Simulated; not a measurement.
**FH5SSi2: trial inputs and their diagnosis**

Aim: try 3 inputs for FH5SSi2 as typed, read how each ends, and find what has to change.

Computed with an electronic-structure code, Gaussian basis. Level: the settings change from run to run.

## Step 1: The molecule

The geometry comes from an earlier relaxation with PBE0-D4 in a triple-zeta def2 set; it is a stationary point, not always the lowest conformer.

SMILES `F[SiH]([SiH3])S`, 9 atoms, charge 0, spin multiplicity 1.

Atoms are counted from 1 here; the program's logs count them from 0.

Bond lengths: F1–Si2 1.604 Å, Si2–Si3 2.338 Å, Si2–S4 2.124 Å, Si2–H5 1.483 Å, Si3–H6 1.486 Å, Si3–H7 1.486 Å, Si3–H8 1.488 Å, S4–H9 1.344 Å. Angles: F1–Si2–Si3 108.5°, F1–Si2–S4 111.6°, F1–Si2–H5 107.3°, Si3–Si2–S4 110.4°, Si3–Si2–H5 114.8°, S4–Si2–H5 104.2°, Si2–Si3–H6 108.8°, Si2–Si3–H7 111.5°, Si2–Si3–H8 108.5°, H6–Si3–H7 109.5°, H6–Si3–H8 109.1°, H7–Si3–H8 109.3°, Si2–S4–H9 95.0°.

Geometry (Å):

```csv
atom,x (Å),y (Å),z (Å)
F1,-2.1581,0.5393,-0.1597
Si2,-0.5883,0.8231,-0.3302
Si3,0.5838,-0.6296,1.0782
S4,0.0380,0.5694,-2.3443
H5,-0.3677,2.2644,-0.0599
H6,2.0152,-0.2300,1.0926
H7,0.0450,-0.5991,2.4632
H8,0.4682,-2.0104,0.5360
H9,0.0525,-0.7736,-2.2931
```

## Step 2: Input 1

Contents of in.yaml:

```yaml
crystal:
  periodic: [false, false, false]
  atoms:
    - {symbol: F, position_ang: [-2.158098, 0.539306, -0.159698]}
    - {symbol: Si, position_ang: [-0.588294, 0.823099, -0.330197]}
    - {symbol: Si, position_ang: [0.583767, -0.629567, 1.078227]}
    - {symbol: S, position_ang: [0.037979, 0.569426, -2.344258]}
    - {symbol: H, position_ang: [-0.367727, 2.264361, -0.059867]}
    - {symbol: H, position_ang: [2.015177, -0.230008, 1.092580]}
    - {symbol: H, position_ang: [0.468153, -2.010387, 0.835988]}
    - {symbol: H, position_ang: [0.468153, -2.010387, 0.535988]}
    - {symbol: H, position_ang: [0.052516, -0.773642, -2.293104]}
basis:
  gaussian: {orbitals: cc-pVTZ}
hamiltonian: {xc: {name: rPW86-PBE}, dispersion: d4}
scf: {lower_state_search: off}
output: {forces: true}
```

Launch:

```bash
dft run in.yaml --threads 2 --pin off --events-out ev --progress --plain --max-ram 4352MiB
```

What it wrote, cut to the lines that bear on the results:

```text
Functional definition: rPW86-PBE
  name "rPW86-PBE"
  cite "Murray, Lee & Langreth, J. Chem. Theory Comput. 5, 2754 (2009) doi:10.1021/ct900365q"
  cite "Perdew, Burke & Ernzerhof, Phys. Rev. Lett. 77, 3865 (1996) doi:10.1103/PhysRevLett.77.3865"
  parent pbe
[...]
1264 factors; their error is unknown
[...]
mean field -29406.25905442 eV, -1080.6600879716 hartree, gradient 5.2e-6 eV, S^2 0.000000; 0 other end points of the search recorded, 0 dependent functions left out
[...]
reference -29406.25916523 eV, -1080.6600920438 hartree; 29, 29 occupied and 173, 173 virtual orbitals, 1264 factors
Total energy: -29406.51368194 eV, -1080.6694453603 hartree
Atom 0 at    -2.158098     0.539306    -0.159698 Å, force    -1.013421    -0.144140     0.137747 eV/Å
Atom 1 at    -0.588294     0.823099    -0.330197 Å, force     0.992398    -0.737956    -0.309852 eV/Å
Atom 2 at     0.583767    -0.629567     1.078227 Å, force    -0.714972     5.901230     3.914074 eV/Å
Atom 3 at     0.037979     0.569426    -2.344258 Å, force    -0.027937     0.390330    -1.056876 eV/Å
Atom 4 at    -0.367727     2.264361    -0.059867 Å, force     0.173584     0.016609     0.266913 eV/Å
Atom 5 at     2.015177    -0.230008     1.092580 Å, force     0.378737    -0.708079    -0.763782 eV/Å
Atom 6 at     0.468153    -2.010387     0.835988 Å, force    -0.253973    -3.095468   114.676939 eV/Å
Atom 7 at     0.468153    -2.010387     0.535988 Å, force     0.427112    -1.455555  -116.883225 eV/Å
Atom 8 at     0.052516    -0.773642    -2.293104 Å, force     0.038472    -0.166971     0.018061 eV/Å
Dipole moment:     0.277121    -0.443557    -0.082925 e Å
Checks for a lower state left out: stability, starts, cluster_reference, orbital_swaps, neighbouring_geometries, increment
```

It took 4.1 s on 2 threads of Intel Xeon at 2.80GHz, shared host; peak memory 0.27 GiB.

**Diagnosis.** The run converged, but a converged run isn't a right one. One atom was put on top of another. The shortest distance is 0.30 Å (H7–H8), against 1.34 Å in the relaxed molecule. Its energy is no property of the relaxed molecule. To mend it, restore the atom's position.

## Step 3: Input 2

Contents of in.yaml:

```yaml
crystal:
  periodic: [false, false, false]
  atoms:
    - {symbol: F, position_ang: [-1.510669, 0.377514, -0.095819]}
    - {symbol: Si, position_ang: [-0.411806, 0.576169, -0.198118]}
    - {symbol: Si, position_ang: [0.350260, -0.377740, 0.646936]}
    - {symbol: S, position_ang: [0.026585, 0.341656, -1.406555]}
    - {symbol: H, position_ang: [-0.220636, 1.358616, -0.041907]}
    - {symbol: H, position_ang: [1.410624, -0.161006, 0.655548]}
    - {symbol: H, position_ang: [0.027017, -0.419361, 1.724260]}
    - {symbol: H, position_ang: [0.280892, -1.206232, 0.375191]}
    - {symbol: H, position_ang: [0.031510, -0.464185, -1.375862]}
basis:
  gaussian: {orbitals: def2-SVP}
hamiltonian: {xc: {name: B2PLYP}}
accuracy: high
```

The command is unchanged.

What it wrote, cut to the lines that bear on the results:

```text
Functional definition: B2PLYP
  name "B2PLYP"
  cite "Grimme, J. Chem. Phys. 124, 034108 (2006) doi:10.1063/1.2148954"
  cite "Becke, Phys. Rev. A 38, 3098 (1988) doi:10.1103/PhysRevA.38.3098"
  cite "Lee, Yang & Parr, Phys. Rev. B 37, 785 (1988) doi:10.1103/PhysRevB.37.785"
[...]
1946 factors; integrals over basis functions are off by at most 3.9e-9 eV
[...]
mean field -29269.89567900 eV, -1075.6488263554 hartree, gradient 3.2e-8 eV, S^2 0.000000; 0 other end points of the search recorded, 0 dependent functions left out
16 core orbitals not correlated: weight in the atoms' cores, before any rotation towards them, 0.997 or more for the frozen orbitals, at most 0.002 for the correlated occupied ones
reference -29269.89570320 eV, -1075.6488272448 hartree; 13, 13 occupied and 64, 64 virtual orbitals, 1946 factors
second order -18.21608363 eV of doubles, -0.00000000 eV of singles
Total energy: -29274.81404578 eV, -1075.8295730009 hartree
```

Run time: 7 s. Hardware: 2 threads of Intel Xeon at 2.80GHz, shared host; peak memory 0.36 GiB.

Diagnosis: It ended without an error, which proves nothing about the input. The geometry is squeezed well below its size. The shortest distance is 0.81 Å (S4–H9), against 1.34 Å in the relaxed molecule. Its energy is no property of the relaxed molecule. Fix: use the relaxed coordinates.

## Step 4: Input 3

Contents of in.yaml:

```yaml
crystal:
  periodic: [false, false, false]
  atoms:
    - {symbol: F, position_ang: [-1.970971, 0.648688, 0.169164]}
    - {symbol: Si, position_ang: [-0.574615, 0.900848, -0.476486]}
    - {symbol: Si, position_ang: [0.447759, -0.561619, 1.106934]}
    - {symbol: S, position_ang: [-0.080540, 0.369767, -2.384885]}
    - {symbol: H, position_ang: [-0.072737, 2.233778, -0.194197]}
    - {symbol: H, position_ang: [2.105056, -0.096146, 1.037420]}
    - {symbol: H, position_ang: [-0.010016, -0.590541, 2.323506]}
    - {symbol: H, position_ang: [0.250582, -1.993953, 0.648405]}
    - {symbol: H, position_ang: [-0.009184, -0.660332, -2.570982]}
basis:
  gaussian: {orbitals: "6-31++G**", final_grid: {core_spheres: 5, valence_spheres: 4, degree: 11}, nuclear_model: gaussian}
hamiltonian: {xc: {name: HF}}
correlation: {method: mp2, frozen_orbitals: {F: 0}}
scf: {lower_state_search: full}
output: {forces: true}
```

Same command.

What it wrote:

```text
Functional definition: HF
  name "HF"
  cite "Fock, Z. Phys. 61, 126 (1930) doi:10.1007/BF01340294"
  parent pbe
  exchange = exact_x
  correlation = 0
Error: "frozen_orbitals" has no count for Si
```

Run time: 0.05 s. Hardware: 2 threads of Intel Xeon at 2.80GHz, shared host.

Diagnosis: Refused before any calculation. Frozen orbitals are typed for one element alone, and the program wants a count for each. Its coordinates are also moved off the relaxed structure. Cure: leave frozen_orbitals out, or give every element a count that its core really has.

## Step 5: How the tries ended

```csv
input,level,ended,cause,time
1,rPW86-PBE/cc-pVTZ,converged,one atom was put on top of another,4.1 s
2,B2PLYP/def2-SVP,converged,the geometry is squeezed well below its size,7 s
3,MP2/6-31++G**,refused,"frozen orbitals are typed for one element alone, and the program wants a count for each",0.05 s
```

2 converged, 1 refused. A refusal costs next to no computing time. The dangerous case is the input that converges on a wrong geometry, charge, spin, basis or grid: often only a look at the input shows it.
